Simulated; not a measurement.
**CsH (Fm-3m): short molecular-dynamics run from a Python script**

How do the atoms of CsH (Fm-3m) move over a short run? Wanted for CsH (Fm-3m): a short molecular-dynamics run.

All numbers are computed with an electronic-structure code, driven from Python. Level of theory: DFT r2SCAN, plane waves, PAW.

### Step 1. The structure

Symmetry: Fm-3m, No. 225, cubic system. The conventional cell has a = 6.376 Å, b = 6.376 Å, c = 6.376 Å, α = 90.00°, β = 90.00°, γ = 90.00°. Cs (site symmetry m-3m) has 6 H at 3.19 Å as nearest neighbours. Around H (site symmetry m-3m) lie 6 Cs at 3.19 Å.

csh.extxyz, read by the script:

```xyz
2
Lattice="0.0 3.188 3.188 3.188 0.0 3.188 3.188 3.188 0.0" Properties=species:S:1:pos:R:3 pbc="T T T"
Cs    0.00000000    0.00000000    0.00000000
H     3.18800000    3.18800000    3.18800000
```

### Step 2. Script

File csh.py:

```python
"""Born-Oppenheimer dynamics of CsH."""

from dataclasses import dataclass

import dft as az
import numpy as np


@dataclass
class Options:
    functional: str = "r2scan"
    kmesh: tuple[int, ...] = (2, 2, 2)
    occupations: str = "cold"
    n_steps: int = 12
    temperature_k: int = 800


opts = Options()

crystal = az.Crystal.from_extxyz("csh.extxyz")

# a coarse mesh keeps each step cheap
calc = (
    crystal.supercell(2, 2, 1).calculation()
    .functional(opts.functional)
    .basis(19 * az.Ha, xc_grid=2)
    .accuracy("low")
    .kpoints(mesh=opts.kmesh)
    .occupations(opts.occupations)
    .eigensolver("auto", full_accuracy=True)
    .md(az.Ensemble.NPT_LANGEVIN, timestep=0.5, steps=opts.n_steps, temperature=opts.temperature_k, pressure=5, initial_velocities="maxwell_boltzmann", seed=408)
)
steps = []


def collect(event):
    if event["event"] == "md_step":
        steps.append(event["data"])


res = calc.session().plan().execute(on_event=collect)
summary = res.report

for s in steps[::1]:
    print("%3d %7.1f fs  total %.4f eV  T %6.1f K" % (s["step"], s["time_fs"], s["lagrangian_ev"] + s["e_kin_ev"], s["temperature_k"]))

temperature = np.array([s["temperature_k"] for s in steps])
print(f"mean temperature of the second half {temperature[len(steps) // 2 :].mean():.1f} K")

print("last positions (A) and velocities (A/fs)")
for site, xyz, vel in zip(res.lattice.sites, steps[-1]["positions_ang"], steps[-1]["velocities_ang_fs"]):
    print(f"{site.symbol:2s}", " ".join(f"{v:8.4f}" for v in xyz), " ", " ".join(f"{v:9.5f}" for v in vel))

track = np.array([s["positions_ang"] for s in steps])
names = np.array([site.symbol for site in res.lattice.sites])
for name in sorted(set(names)):
    msd = ((track[:, names == name] - track[0, names == name]) ** 2).sum(axis=2).mean(axis=1)
    print(f"mean square displacement of {name} (A^2):", np.round(msd[:: max(len(msd) // 6, 1)], 4))
```

### Step 3. What the engine is handed

The package turns the script's settings into the engine's input:

```yaml
crystal:
  lattice:
    - [0.0, 3.188, 3.188]
    - [3.188, 0.0, 3.188]
    - [3.188, 3.188, 0.0]
  atoms:
    - { symbol: Cs, position: [0.0, 0.0, 0.0] }
    - { symbol: H, position: [0.5, 0.5, 0.5] }
  supercell: [2, 2, 1]
accuracy: low
basis:
  ecutwfc: 517.016338673772
  xc_grid: 2
kpoints:
  mp_grid:
    grid: [2, 2, 2]
hamiltonian:
  xc: r2scan
scf:
  occupations:
    method: cold
  eigensolver:
    kind: auto
    full_accuracy: true
md:
  timestep: 0.5
  n_steps: 12
  ensemble: npt_langevin
  temperature: 800.0
  pressure: 5.0
  initial_velocities: maxwell_boltzmann
  seed: 408
```

### Step 4. Launch

On the command line:

```sh
$ python csh.py
```

The log of the run:

```text
DeckWarning: md: disabling space-group detection — thermal motion breaks the input geometry's symmetry, so no spatial operation reduces the k-mesh or symmetrises the density; time reversal is kept, so that k and −k are solved as one point where they differ and the mesh holds both, and exact exchange and, on two spinor components, a DFT+U term hold to it where the run has them: on two components [...]
  0     0.0 fs  total -22808.8117 eV  T  700.0 K
  1     0.5 fs  total -22808.8352 eV  T  676.2 K
  2     1.0 fs  total -22808.7922 eV  T  714.8 K
  3     1.5 fs  total -22808.7158 eV  T  783.5 K
  4     2.0 fs  total -22808.7137 eV  T  777.7 K
  5     2.5 fs  total -22808.6768 eV  T  802.7 K
  6     3.0 fs  total -22808.6448 eV  T  820.3 K
  7     3.5 fs  total -22808.6378 eV  T  811.5 K
  8     4.0 fs  total -22808.6398 eV  T  792.0 K
  9     4.5 fs  total -22808.6225 eV  T  789.0 K
 10     5.0 fs  total -22808.7114 eV  T  681.8 K
 11     5.5 fs  total -22808.6927 eV  T  677.0 K
 12     6.0 fs  total -22808.6512 eV  T  692.0 K
mean temperature of the second half 751.9 K
last positions (A) and velocities (A/fs)
Cs  -0.0033   0.0131  -0.0041    -0.00043   0.00222  -0.00071
H    3.3163   3.1225   3.1176     0.01599  -0.00570  -0.00644
Cs   3.1804   0.0057   3.1746     0.00008   0.00114  -0.00075
H    6.6432   3.1142   6.5819     0.04490  -0.00379   0.03753
Cs   0.0131   3.1815   3.1917     0.00191   0.00065   0.00218
H    3.2770   6.4732   6.5051     0.02831   0.01690   0.02677
Cs   3.1625   3.1652   6.3599    -0.00324  -0.00228  -0.00007
H    6.4788   5.9611   9.5948     0.01583  -0.06037   0.00202
mean square displacement of Cs (A^2): [0.     0.     0.     0.0001 0.0002 0.0003 0.0005]
mean square displacement of H (A^2): [0.     0.0025 0.0103 0.0238 0.0421 0.0648 0.0907]
```

(Warnings from the package without file and line, shortened.)

Run time: 2.2 min. Hardware: 1 thread of Arm Neoverse V1, shared host; peak memory 0.74 GiB.

### Step 5. What the script built

The run starts from these 8 atoms:

```xyz
8
Lattice="0.000 6.376 6.376 6.376 0.000 6.376 3.188 3.188 0.000" Properties=species:S:1:pos:R:3 pbc="T T T"
Cs    0.000    0.000    0.000
H     3.188    3.188    3.188
Cs    3.188    0.000    3.188
H     6.376    3.188    6.376
Cs    0.000    3.188    3.188
H     3.188    6.376    6.376
Cs    3.188    3.188    6.376
H     6.376    6.376    9.564
```

Lines on the test bed's own set-up are left out of the output.

### Step 6. Size and end state of the run

From the engine's report, whether the script printed it or not:

```csv
item,value
SCF cycles in all,69
k-points solved,8
plane waves,6919
bands,28
valence electrons,40
free energy (eV),-22809.36680
Fermi level (eV),4.537
"lowest empty less highest filled level on the mesh, by band count (eV)",2.601
pressure (GPa; positive when compressed),0.32
```

### Step 7. What the atoms did

Step by step:

```csv
time (fs),T (K),change of potential energy (meV/atom),change of conserved energy (meV/atom),mean square move (Å²)
0.0,700,0.0,0.00,0.0000
0.5,676,0.1,0.00,0.0003
1.0,715,0.5,0.00,0.0013
1.5,784,1.2,0.00,0.0029
2.0,778,2.2,-0.01,0.0052
2.5,803,3.6,-0.01,0.0083
3.0,820,5.3,-0.01,0.0121
3.5,811,7.3,-0.01,0.0165
4.0,792,9.6,-0.01,0.0214
4.5,789,12.1,-0.01,0.0270
5.0,682,14.9,0.00,0.0331
5.5,677,17.9,0.00,0.0395
6.0,692,21.1,0.00,0.0464
```

Positions (Å) and forces (eV/Å) at 6.0 fs:

```xyz
8
Lattice="0.000 6.360 6.360 6.360 0.000 6.360 3.180 3.180 0.000" Properties=species:S:1:pos:R:3:forces:R:3 pbc="T T T"
Cs   -0.003    0.013   -0.004    0.159    0.025    0.007
H     3.316    3.123    3.118    0.002   -0.098    0.152
Cs    3.180    0.006    3.175    0.059   -0.035    0.060
H     6.643    3.114    6.582   -0.286    0.120   -0.215
Cs    0.013    3.181    3.192    0.021   -0.270    0.090
H     3.277    6.473    6.505    0.054   -0.189   -0.040
Cs    3.163    3.165    6.360    0.081    0.017    0.035
H     6.479    5.961    9.595   -0.091    0.431   -0.089
```

### Step 8. Summary of results

| quantity | value |
| --- | --- |
| free energy | -22809.3668 eV (of the supercell) |
| length of the run | 12 steps, 6 fs |
| mean temperature, second half | 752 K |
| farthest move | 0.43 Å |
| largest change of the conserved energy | 0.01 meV/atom |

What this shows: The temperature swings between 676 and 820 K, with a mean of 752 K in the second half; 8 atoms fluctuate widely. The conserved energy stays within 0.01 meV/atom, so the time step holds. A run of 6 fs is far too short for averages. Caveats:
- The k-point mesh is coarse, and energy and stress weren't tested for convergence.
- A small cell, a coarse mesh and a very short run: it shows the set-up and gives no equilibrium averages.
